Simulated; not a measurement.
# The series with 59 electrons, Th³¹⁺ to Lr⁴⁴⁺

What does a rising nuclear charge do to the levels of a fixed set of electrons? The series is run ion by ion, each ion in its NIST ground configuration.

Program: a radial shooting solver on a logarithmic mesh, Libxc functionals. Level of theory: scalar-relativistic Kohn-Sham, PBEsol, spin-unpolarised, spherical densities, point nucleus. These are calculated values, not measurements, unless marked.

**1. Starting point**

* electrons: 59
* ions: Th³¹⁺, Pa³²⁺, U³³⁺, Np³⁴⁺, Pu³⁵⁺, Am³⁶⁺, Cm³⁷⁺, Bk³⁸⁺, Cf³⁹⁺, Es⁴⁰⁺, Fm⁴¹⁺, Md⁴²⁺, No⁴³⁺, Lr⁴⁴⁺
* configuration: NIST ground configuration of each

**2. Th³¹⁺, [Kr] 4d10 4f13**

Settings of this run:

```text
Z 90
configuration [Kr] 4d10 4f13
relativity scalar-relativistic
functional pbe_sol,pbe_sol
spin unpolarised
nucleus point
c 137.035999084
```

**3. Pa³²⁺, [Kr] 4d10 4f13**

Input: that of step 2 with these lines changed.

```diff
@@ -1,2 +1,2 @@
-Z 90
+Z 91
 configuration [Kr] 4d10 4f13
```

**4. U³³⁺, [Kr] 4d10 4f13**

Input: that of step 3 with these lines changed.

```diff
@@ -1,2 +1,2 @@
-Z 91
+Z 92
 configuration [Kr] 4d10 4f13
```

**5. Np³⁴⁺, [Kr] 4d10 4f13**

Input: that of step 4 with these lines changed.

```diff
@@ -1,2 +1,2 @@
-Z 92
+Z 93
 configuration [Kr] 4d10 4f13
```

**6. Pu³⁵⁺, [Kr] 4d10 4f13**

Input: that of step 5 with these lines changed.

```diff
@@ -1,2 +1,2 @@
-Z 93
+Z 94
 configuration [Kr] 4d10 4f13
```

**7. Am³⁶⁺, [Kr] 4d10 4f13**

Input: that of step 6 with these lines changed.

```diff
@@ -1,2 +1,2 @@
-Z 94
+Z 95
 configuration [Kr] 4d10 4f13
```

**8. Cm³⁷⁺, [Kr] 4d10 4f13**

Input: that of step 7 with these lines changed.

```diff
@@ -1,2 +1,2 @@
-Z 95
+Z 96
 configuration [Kr] 4d10 4f13
```

**9. Bk³⁸⁺, [Kr] 4d10 4f13**

Input: that of step 8 with these lines changed.

```diff
@@ -1,2 +1,2 @@
-Z 96
+Z 97
 configuration [Kr] 4d10 4f13
```

**10. Cf³⁹⁺, [Kr] 4d10 4f13**

Input: that of step 9 with these lines changed.

```diff
@@ -1,2 +1,2 @@
-Z 97
+Z 98
 configuration [Kr] 4d10 4f13
```

**11. Es⁴⁰⁺, [Kr] 4d10 4f13**

Input: that of step 10 with these lines changed.

```diff
@@ -1,2 +1,2 @@
-Z 98
+Z 99
 configuration [Kr] 4d10 4f13
```

**12. Fm⁴¹⁺, [Kr] 4d10 4f13**

Input: that of step 11 with these lines changed.

```diff
@@ -1,2 +1,2 @@
-Z 99
+Z 100
 configuration [Kr] 4d10 4f13
```

**13. Md⁴²⁺, [Kr] 4d10 4f13**

Input: that of step 12 with these lines changed.

```diff
@@ -1,2 +1,2 @@
-Z 100
+Z 101
 configuration [Kr] 4d10 4f13
```

**14. No⁴³⁺, [Kr] 4d10 4f13**

Input: that of step 13 with these lines changed.

```diff
@@ -1,2 +1,2 @@
-Z 101
+Z 102
 configuration [Kr] 4d10 4f13
```

**15. Lr⁴⁴⁺, [Kr] 4d10 4f13**

Input: that of step 14 with these lines changed.

```diff
@@ -1,2 +1,2 @@
-Z 102
+Z 103
 configuration [Kr] 4d10 4f13
```

**Question.** What will these runs give? Wanted: for each run, ion; E; ε(3d); ε(4s); ε(4p); ε(4d); ε(4f); <r>(4f).

The runs gave:

```
  ion  E (hartree)  ε(3d) (eV)  ε(4s) (eV)  ε(4p) (eV)  ε(4d) (eV)  ε(4f) (eV)  <r>(4f) (bohr)
Th³¹⁺  -25990.2624     -4255.9     -2153.3     -1843.7     -1525.7     -1188.7          0.3488
Pa³²⁺  -26712.1763     -4417.3     -2255.5     -1931.0     -1603.0     -1257.7          0.3415
 U³³⁺  -27447.0092     -4581.8     -2360.4     -2020.3     -1682.1     -1328.3          0.3345
Np³⁴⁺  -28194.9707     -4749.6     -2468.2     -2111.8     -1763.1     -1400.7          0.3278
Pu³⁵⁺  -28956.2812     -4920.6     -2578.8     -2205.3     -1845.8     -1474.9          0.3215
Am³⁶⁺  -29731.1729     -5094.8     -2692.4     -2300.9     -1930.4     -1550.8          0.3153
Cm³⁷⁺  -30519.8910     -5272.2     -2809.0     -2398.6     -2016.8     -1628.4          0.3095
Bk³⁸⁺  -31322.6942     -5452.9     -2928.6     -2498.4     -2105.0     -1707.8          0.3038
Cf³⁹⁺  -32139.8564     -5636.7     -3051.4     -2600.3     -2195.1     -1788.9          0.2984
Es⁴⁰⁺  -32971.6673     -5823.7     -3177.3     -2704.3     -2287.0     -1871.7          0.2932
Fm⁴¹⁺  -33818.4347     -6013.9     -3306.6     -2810.4     -2380.6     -1956.3          0.2881
Md⁴²⁺  -34680.4853     -6207.4     -3439.1     -2918.7     -2476.2     -2042.6          0.2833
No⁴³⁺  -35558.1668     -6404.0     -3575.1     -3029.1     -2573.5     -2130.6          0.2786
Lr⁴⁴⁺  -36451.8500     -6603.9     -3714.5     -3141.7     -2672.7     -2220.4          0.2740
```

From Th³¹⁺ to Lr⁴⁴⁺ the 4f level deepens by a factor 1.87 and shrinks by a factor 1.27. The order of these tabulated levels, which need not hold every outer shell, does not change along the series.

Time and hardware: 14 timed runs behind this took 0.12 to 0.17 s of wall time each (median 0.13 s), on one thread (processor not recorded).
